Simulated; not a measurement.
# AlF2 on TiSi2 (001)

This session takes TiSi2 and sets out to find where and how strongly AlF2 adsorbs.

Program: an electronic-structure code. Level of theory: DFT PBE+D3(BJ), scalar-relativistic, plane waves, PAW. These are calculated values, not measurements.

6 further runs of the same task are left out: 2 that didn't finish, 4 set aside as unsound or not needed.

### 1 The structure to begin with

It takes space group P2 (No. 3, monoclinic). Conventional cell: a = 4.704 Å, b = 21.231 Å, c = 4.704 Å, α = 90.00°, β = 119.56°, γ = 90.00°. Ti (site symmetry 2) is surrounded by 8 Si at 2.57 to 2.74 Å. Si (site symmetry 1) has 4 Si at 2.53 to 2.75 Å and 4 Ti at 2.57 to 2.74 Å in its first shell of neighbours. Around Ti (site symmetry 2) lie 10 Si at 2.57 to 2.76 Å. Si (site symmetry 1) has 5 Si at 2.52 to 2.78 Å and 5 Ti at 2.57 to 2.76 Å in its first shell of neighbours. Ti (site symmetry 2) has 8 Si at 2.58 to 2.75 Å in its first shell of neighbours. Around Si (site symmetry 1) lie 4 Si at 2.52 to 2.80 Å and 4 Ti at 2.57 to 2.75 Å.

Coordinates:

```
Ti Si
1.0
     4.70358    0.00000    0.00000
    -2.32068    4.09123    0.00000
     0.00000    0.00000   21.23073
Ti Si
3 6
Cartesian
  0.0000 0.0000 8.5000
  -1.1603 2.0456 10.6715
  1.1915 2.0456 12.8310
  0.0433 2.7143 8.5000
  2.3396 1.3769 8.5000
  1.1585 3.4316 10.6603
  1.2244 0.6596 10.6603
  3.5560 0.6443 12.8199
  -1.1731 3.4469 12.8199
```

Miller indices refer to the conventional cell of the relaxed bulk, Fddd (No. 70): a = 4.735 Å, b = 8.129 Å, c = 8.461 Å, α = 90.00°, β = 90.00°, γ = 90.00°.

It is a (001) slab, 4.2 Å thick as cut, with 17 Å of vacuum; its outer planes are TiSi2 (top) and TiSi2 (bottom). An earlier relaxation, lower half held, gave -11317.5730 eV, work function 3.74 eV (top face), 3.79 eV (bottom face), dipole along +c 0.005 e·Å per cell.

### 2 Start: AlF2, top (Ti)

File input.yaml:

```yaml
crystal:
  lattice:
    - [4.7035829134, 0.0, 0.0]
    - [-2.3206826702, 4.0912252649, 0.0]
    - [0.0, 0.0, 24.060730558]
  atoms:
    - { symbol: Ti, position: [0.0, 0.0, 0.3532727312] }
    - { symbol: Si, position: [0.3365450033, 0.6634549967, 0.3532727312] }
    - { symbol: Si, position: [0.6634549967, 0.3365450033, 0.3532727312] }
    - { symbol: Ti, position: [0.0, 0.5, 0.4435236159] }
    - { symbol: Si, position: [0.6601472102, 0.8387745709, 0.4430598226] }
    - { symbol: Si, position: [0.3398527898, 0.1612254291, 0.4430598226] }
    - { symbol: Ti, position: [0.5, 0.5, 0.5332775262] }
    - { symbol: Si, position: [0.8337166817, 0.1574882968, 0.5328130025] }
    - { symbol: Si, position: [0.1662833183, 0.8425117032, 0.5328130025] }
    - { symbol: Al, position: [0.5, 0.5, 0.65048095] }
    - { symbol: F, position: [0.2944883425, 0.646518544, 0.6849769931] }
    - { symbol: F, position: [0.7055116575, 0.353481456, 0.6849769931] }
basis:
  ecutwfc: 420
kpoints:
  mp_grid: { grid: [7, 7, 1] }
hamiltonian:
  xc: pbe
  dispersion: d3bj
scf:
  occupations: { method: gaussian, width: 0.1 }
output:
  forces: true
  eigenvalues: true
  write_density: true
  write_potential: true
  elf: true
  volumetric_format: npy
relax:
  adjacent_minimum: "off"
  f_tol: 0.03
  max_steps: 70
  constraints: [{ sites: [0, 1, 2] }]
efield:
  axis: 3
  dipole_correction: true
  ramp_width: 0.04
```

Launch:

```sh
dft run input.yaml --threads 2 --pin off --max-ram 5120MiB --backend cpu --events-out ev --progress --plain --runs-dir out
```

Log:

```text
Warning: RAYON_NUM_THREADS=2 ignored (pool sized by the plan → 2); use --threads N
Engine: dft, x86_64-unknown-linux-gnu
Pseudopotentials: kind: paw
Pseudopotential: Ti, paw, valence charge 12, recommended cutoff 420 eV (normal), Ti.paw
Pseudopotential: Si, paw, valence charge 4, recommended cutoff 420 eV (normal), Si.paw
Pseudopotential: Al, paw, valence charge 3, recommended cutoff 420 eV (normal), Al.paw
Pseudopotential: F, paw, valence charge 7, recommended cutoff 420 eV (normal), F.paw
Functional definition: PBE
  parameter kappa = 0.804
  parameter beta = 0.06672455060314922
  exchange = pbe_x(kappa = kappa, mu = beta*pi^2/3)
  correlation = pbe_c(beta = beta)
Crystal: 12 atoms, lattice volume = 463.011 Å³
Basis set: ecut = 420 eV, 9043 PW (Γ), exchange–correlation on 64×64×324 points (8 copies of the dense FFT grid, shifted against one another)
Bands: 51, of which v1, the nominal top of the filled ones, is band 39 counted from 1 (38 counted from 0)
Symmetry: 2 space group operations
Space group: P2 (ITA 3), of the structure as read, at distance tolerance 7.7e-5 Å
k-points: 25 of 49
Non-local potential: Ti, projectors of the file, l = 0: 3, l = 1: 2, l = 2: 3, l = 3: 1
Non-local potential: Si, projectors of the file, l = 0: 2, l = 1: 2, l = 2: 2
Non-local potential: Al, projectors of the file, l = 0: 2, l = 1: 2, l = 2: 1
Non-local potential: F, projectors of the file, l = 0: 2, l = 1: 2, l = 2: 1
PAW form: soft (Blöchl's): semilocal exchange-correlation on the pseudo side does not see the compensation charge
PAW one-centre angular grid: Ti, 590 points (default); XC on 64 Gauss nodes
PAW one-centre angular grid: Si, 110 points (default); XC on 64 Gauss nodes
PAW one-centre angular grid: Al, 110 points (default); XC on 64 Gauss nodes
PAW one-centre angular grid: F, 110 points (default); XC on 64 Gauss nodes
Initial density: superposition of atomic densities (neutral atoms: chi_scale 0, normalization atom), corrected by the library's trained network
Initial wavefunctions: pseudopotential atomic-orbital guess
Functional: x = pbe(κ = 0.804, μ = 0.2195149727645171), c = pbe(β = 0.06672455060314922)
SCF iter   1: F=—  HF=-13474.062650 eV  |F-HF|=—  |Δ(HF+E_count)|=         —  Δρ=4.98e-3  dr2=3.62e-1  ethr=1.77e-3  p=-0.327 e·Å  D=-1.28e-1 V/Å  ΔV_dip=3.08 eV  dr2_dipole=6.71e-2  V_vac-E_F(+/−)=7.07/3.99 eV  ⟨swp⟩=8.8  Hψ=6912  notcnv=0
efield: sawtooth ramp at fractional position 0.9991 (placed from the atoms, in the widest stretch of the axis that holds none; the zero of the levels goes with the place), width 0.0400; the density the first Hamiltonian is built on has a dipole p = -0.327 e·Å; the dipole correction subtracts the counter field D = -1.28e-1 V/Å, which shifts the + side's vacuum level by +3.08 eV against the − side's; the planar-averaged density in the ramp window peaks in size at 1.4e-5 e/Å³
preconditioner: auto → LDOS  [metal: Δε(μ)=0.050 eV  Ē_g=5.878 eV  σ=0.100 eV  W_gap=0.28  n_scr=76 (ndim 8)  ℏωp=12.1 eV  f_vac=0.541  D(μ)=5.62/eV (n_scr^D=10)  β→1.0]
SCF iter   2: F=—  HF=-13474.025008 eV  |F-HF|=—  |Δ(HF+E_count)|=   3.76e-2  Δρ=2.81e-3  dr2=2.55e-1  ethr=4.70e-4  p=-0.428 e·Å  D=-1.67e-1 V/Å  ΔV_dip=4.02 eV  dr2_dipole=9.54e-2  V_vac-E_F(+/−)=7.86/3.84 eV  ⟨swp⟩=2.9  Hψ=2459  notcnv=0  defer=128
SCF iter   3: F=—  HF=-13474.006785 eV  |F-HF|=—  |Δ(HF+E_count)|=   1.82e-2  Δρ=7.94e-4  dr2=1.90e-2  ethr=3.31e-4  p=-0.391 e·Å  D=-1.53e-1 V/Å  ΔV_dip=3.67 eV  dr2_dipole=5.08e-3  V_vac-E_F(+/−)=7.57/3.90 eV  ⟨swp⟩=2.2  Hψ=1597  notcnv=0  defer=128
SCF iter   4: F=—  HF=-13474.006654 eV  |F-HF|=—  |Δ(HF+E_count)|=   1.30e-4  Δρ=3.59e-4  dr2=2.16e-3  ethr=2.46e-5  p=-0.395 e·Å  D=-1.54e-1 V/Å  ΔV_dip=3.72 eV  dr2_dipole=2.66e-4  V_vac-E_F(+/−)=7.62/3.90 eV  ⟨swp⟩=1.8  Hψ=1908  notcnv=0  defer=90
SCF iter   5: F=—  HF=-13474.006377 eV  |F-HF|=—  |Δ(HF+E_count)|=   2.77e-4  Δρ=8.29e-5  dr2=5.60e-5  ethr=2.80e-6  p=-0.396 e·Å  D=-1.55e-1 V/Å  ΔV_dip=3.72 eV  dr2_dipole=1.24e-6  V_vac-E_F(+/−)=7.63/3.91 eV  ⟨swp⟩=2.2  Hψ=1681  notcnv=0  defer=90
SCF iter   6: F=-13474.006414 eV  HF=-13474.006419 eV  |F-HF|=4.62e-6  |Δ(HF+E_count)|=   4.13e-5  Δρ=4.03e-5  dr2=1.04e-5  ethr=2.92e-8  p=-0.395 e·Å  D=-1.54e-1 V/Å  ΔV_dip=3.72 eV  dr2_dipole=1.53e-6  V_vac-E_F(+/−)=7.63/3.91 eV  ⟨swp⟩=27.4  Hψ=16459  notcnv=0
SCF 1 converged in 6 iterations: F = -13474.006414 eV  dr2 = 1.04e-5
relax step   1: F+E_penalty+E_count = -13474.00641414 eV  Δ(F+E_penalty+E_count) = +0.000e0 eV  max|allowed force component| = 5.496e-1 eV/Å  Δτ_max = 0.0000 Å  (6 SCF iters, dr2 threshold 2.25e-5 eV, accepted)
[... 12 lines left out ...]
relax step   2: F+E_penalty+E_count = -13474.09750768 eV  Δ(F+E_penalty+E_count) = -9.109e-2 eV  max|allowed force component| = 5.734e-1 eV/Å  Δτ_max = 0.1934 Å  (6 SCF iters, dr2 threshold 1.89e-5 eV, accepted)
[... 8 lines left out ...]
relax step   3: F+E_penalty+E_count = -13474.11377886 eV  Δ(F+E_penalty+E_count) = -1.627e-2 eV  max|allowed force component| = 2.509e-1 eV/Å  Δτ_max = 0.0461 Å  (5 SCF iters, dr2 threshold 2.06e-5 eV, accepted)
[... 8 lines left out ...]
relax step   4: F+E_penalty+E_count = -13474.11326853 eV  Δ(F+E_penalty+E_count) = +5.103e-4 eV  max|allowed force component| = 3.366e-1 eV/Å  Δτ_max = 0.0506 Å  (5 SCF iters, dr2 threshold 1.20e-5 eV, rejected (line search))
[... 10 lines left out ...]
relax step   5: F+E_penalty+E_count = -13474.11936456 eV  Δ(F+E_penalty+E_count) = -5.586e-3 eV  max|allowed force component| = 3.204e-2 eV/Å  Δτ_max = 0.0253 Å  (7 SCF iters, accepted)
[... 8 lines left out ...]
relax step   6: F+E_penalty+E_count = -13474.11961553 eV  Δ(F+E_penalty+E_count) = -2.510e-4 eV  max|allowed force component| = 2.383e-2 eV/Å  Δτ_max = 0.0081 Å  (5 SCF iters, accepted)
WARN: The output density's exchange-correlation potential varies sharply where the density is thin. Do not read a vacuum level from v_tot or v_xc, or from such a field of the output density. On a cell that repeats whose density bears no net charge and no dipole along the vacuum's axis use v_es (v_loc + v_h of the components); under efield.dipole_correction with no amplitude use v_es + v_field, which holds any external_charges[].barrier, or the levels of the report's work_function block, which leave it out; under a non-zero efield.amplitude the vacuum is tilted and has no level; on a cell that repeats and bears such a dipole with no correction it is tilted too, and efield.dipole_correction with no amplitude gives each side of its ramp a level where efield: is served; in a cell that repeats whose density bears a net charge (total_charge, or a fill off its count) it is curved and has none; of a slab under crystal.periodic whose density bears no net charge use v_es, which has a level on each side, short of where the two are joined; of another it falls or rises all the way out and has none; of a slab beside external_charges read slab_vacuum_level instead, which it has where they leave it neutral. The grid or the basis barely resolves most such structure, and the values can differ between equally converged runs; as a rule a tighter scf.convergence.dr2_threshold does not remove it. Where the density itself ripples (under the LDA too) a higher basis.ecutwfc lessens it. The files hold the spikes' plane waves up to the density's cutoff. Files: v_tot_of_output_density and the like, and their columns of v_z.tsv (output.write_potential); v_xc_of_output_density and the like, and their columns of v_comp_z.tsv (output.write_potential_components). Measured: with its Gaussian average of σ = 0.25 Å subtracted twice, the exchange-correlation potential is over 0.1 eV at 40 of the grid points where the equally averaged density (valence and model cores) is under 1e-3 e/Å³, and 0.402 eV at the most among them, at an averaged density of 9.2e-4 e/Å³. The input density's (outcome.potential() and, of a run that writes arrays, v_tot and v_xc) is over 0.1 eV, so measured, at 404 points of its own thin density, 0.403 eV at the most. See output.write_potential in the manual, Limitations
SCF converged after 5 iterations
Free energy (F): -13474.119616 eV
Harris-Foulkes:  -13474.119615 eV  (|F-HF|=1.27e-7)
Internal energy: -13474.088404 eV  (E = F + TS)
E sigma→0 (E₀):  -13474.104010 eV
Entropy (-TS):   -0.031212 eV (-2.601 meV/atom)
Fermi energy:    0.177980 eV
Dipole field:    D = -0.146995 V/Å  (p = -0.376124 e·Å, saw-weighted, corrected)
Work function:   Φ+ = 7.4257 eV   Φ− = 3.8889 eV
Levels:          The Fermi level and band energies are counted from a zero that moves with the ramp; work functions are not
--- Per-component energies (eV) ---
  E_band       = -1205.125051
  E_kinetic    = 1501.959308
  E_local      = -45301.316295  (includes V_loc(G=0)·N_el)
  E_nonlocal   = 333.415158
  E_hartree    = 21907.366945
  E_xc         = -825.758970
  E_vxc        = -883.639138  (∫ρ·V_xc dr)
  E_paw        = -7087.227939  (= ΣΔE_a)
  E_vpaw       = -663.434966  (= ΣTr[D̂ρ^β])
  E_aug_tail   = 0.004528  (compensation charges beyond the density's cutoff)
  E_efield     = 0.027644  (sawtooth field / dipole correction)
  E_vefield    = -6.851153  (∫n·V_field dr)
  E_ewald      = 16001.097234
  E_disp       = -3.656017  (pairwise vdW)
  E_smearing   = -0.031212  (= −TS)
  E_closure    = -0.000000  (closes the sum)
  Σ components = -13474.119616   (vs F -13474.119616, Δ=0.00e0)
--- Forces (eV/Å), atoms counted from 1 ---
  atom   1  Ti     0.00000000     0.00000000    -0.20174784
  atom   2  Si    -0.05540009    -0.02884980     0.09660624
  atom   3  Si     0.05540009     0.02884980     0.09660624
  atom   4  Ti     0.00000000     0.00000000     0.01065078
  atom   5  Si     0.00679388     0.02383045     0.00168753
  atom   6  Si    -0.00679388    -0.02383045     0.00168753
  atom   7  Ti     0.00000000     0.00000000    -0.00659332
  atom   8  Si    -0.00417027     0.00267841     0.00266867
  atom   9  Si     0.00417027    -0.00267841     0.00266867
  atom  10  Al     0.00000000     0.00000000    -0.00512861
  atom  11  F     -0.00131824     0.00031294     0.00045076
  atom  12  F      0.00131824    -0.00031294     0.00045076
  max |Σ_I F_I| component: 7.41e-6 eV/Å
--- Band table (eV; the first three rows and the last of 25) ---
  k-point 0: bands = ["-56.7066", "-56.2605", "-56.2341", "-33.1427", "-32.9848", "-32.9155", "-32.6103", "-32.6099", "-32.5943", "-32.5634", "-32.5101", "-32.4853", "-22.3624", "-21.9153", "-11.9944", "-10.3085", "-7.9708", "-5.1657", "-5.1353", "-4.9443", "-4.6481", "-4.1068", "-4.0166", "-3.9344", "-3.6767", "-3.6271", "-3.5331", "-3.4012", "-2.9101", "-2.7477", "-2.7362", "-2.6516", "-2.2265", "-1.6344", "-1.2009", "-1.1980", "-0.8747", "0.1169", "0.3816", "0.5378", "0.6856", "0.8075", "1.0411", "1.2994", "1.3163", "2.9846", "3.2611", "3.3515", "3.4677", "3.5773", "3.6258"]
[... 3 lines left out ...]
--- Relaxed structure (6 steps of the walk, 5 accepted, 0 SCFs on fresh bases) ---
  F+E_penalty+E_count = -13474.11961553 eV   max|allowed force component| = 2.383e-2 eV/Å
  atoms:
    - { symbol: Ti, position: [0.0, 0.0, 0.3532727312] }
    - { symbol: Si, position: [0.3365450033, 0.6634549967, 0.3532727312] }
    - { symbol: Si, position: [0.6634549967, 0.3365450033, 0.3532727312] }
    - { symbol: Ti, position: [2.7755575615628914e-17, 0.5, 0.4444496340628851] }
    - { symbol: Si, position: [0.6630650131851273, 0.8357911974412287, 0.442508254363578] }
    - { symbol: Si, position: [0.3369349868148727, 0.16420880255877132, 0.442508254363578] }
    - { symbol: Ti, position: [0.5, 0.5, 0.5310946444359114] }
    - { symbol: Si, position: [0.8269345569458283, 0.141416871509945, 0.5341041034195843] }
    - { symbol: Si, position: [0.17306544305417193, 0.8585831284900551, 0.5341041034195843] }
    - { symbol: Al, position: [0.5, 0.5, 0.6448459897302196] }
    - { symbol: F, position: [0.3244465619643177, 0.6778440557214817, 0.6786038227965743] }
    - { symbol: F, position: [0.6755534380356824, 0.3221559442785184, 0.6786038227965743] }
```

It took 1.9 min on 2 threads of Intel Xeon 6975P-C (Granite Rapids), shared host; peak memory 0.97 GiB.

The steps of the relaxation:

```
step  energy from step 1 (eV/cell)  largest force component (eV/Å)
   1                        0.0000                          0.5496
   2                       -0.0911                          0.5734
   3                       -0.1074                          0.2509
   4                       -0.1069                          0.3366
   5                       -0.1130                          0.0320
   6                       -0.1132                          0.0238
```

Step 1 is the start. Step 4 was tried and not accepted.

The cell repeats along c, and a dipole correction in the vacuum removes the field between the copies.

Atoms 1, 2, 3, counted from 1, stay fixed.

Read from this run: work function 7.43 eV (top face), 3.89 eV (bottom face); dipole along +c -0.376 e·Å per cell.

Density in a lattice plane of the grid's cell (edges 4.70 and 24.06 Å, at 0.500 of the third edge), which holds Ti and Al.

Values in e/Å³, 12 rows by 6 columns:
```
0.00 0.00 0.00 0.00 0.00 0.00
0.00 0.00 0.00 0.00 0.00 0.00
0.00 0.00 0.00 0.00 0.00 0.00
0.07 0.52 0.60 0.09 0.60 0.52
0.06 0.07 0.15 0.31 0.15 0.07
0.22 0.19 0.29 1.89 0.29 0.19
2.66 0.37 0.20 0.18 0.20 0.37
0.22 0.34 0.36 0.26 0.36 0.34
0.01 0.01 0.00 0.00 0.00 0.01
0.00 0.00 0.00 0.00 0.00 0.00
0.00 0.00 0.00 0.00 0.00 0.00
0.00 0.00 0.00 0.00 0.00 0.00
```
Columns run along the first of these edges and rows up along the second, over one cell in 6 and 12 even steps from the bottom left corner. Atoms in the plane (fractional): Ti at (0.00, 0.44), Ti at (0.50, 0.53), Al at (0.50, 0.64).

ELF in the same plane.

Ten even steps from ' ' (0.00) to '@' (0.96):
```
            
            
            
            
            
  **++  ++**
  ====  ====
  ..%%@@%%..
==--::++::--
::--..++..--
  ====**====
..====..====
++####**####
==****==****
....      ..
            
            
            
            
            
```
Columns run along the first of these edges and rows up along the second, over one cell in 6 and 20 even steps from the bottom left corner. Atoms in the plane (fractional): Ti at (0.00, 0.44), Ti at (0.50, 0.53), Al at (0.50, 0.64).

Both are smooth fields of the valence electrons: close to the nuclei they are not physical.

Maxima of ELF outside the ion cores: 

(Continued in part 2 of 3.)
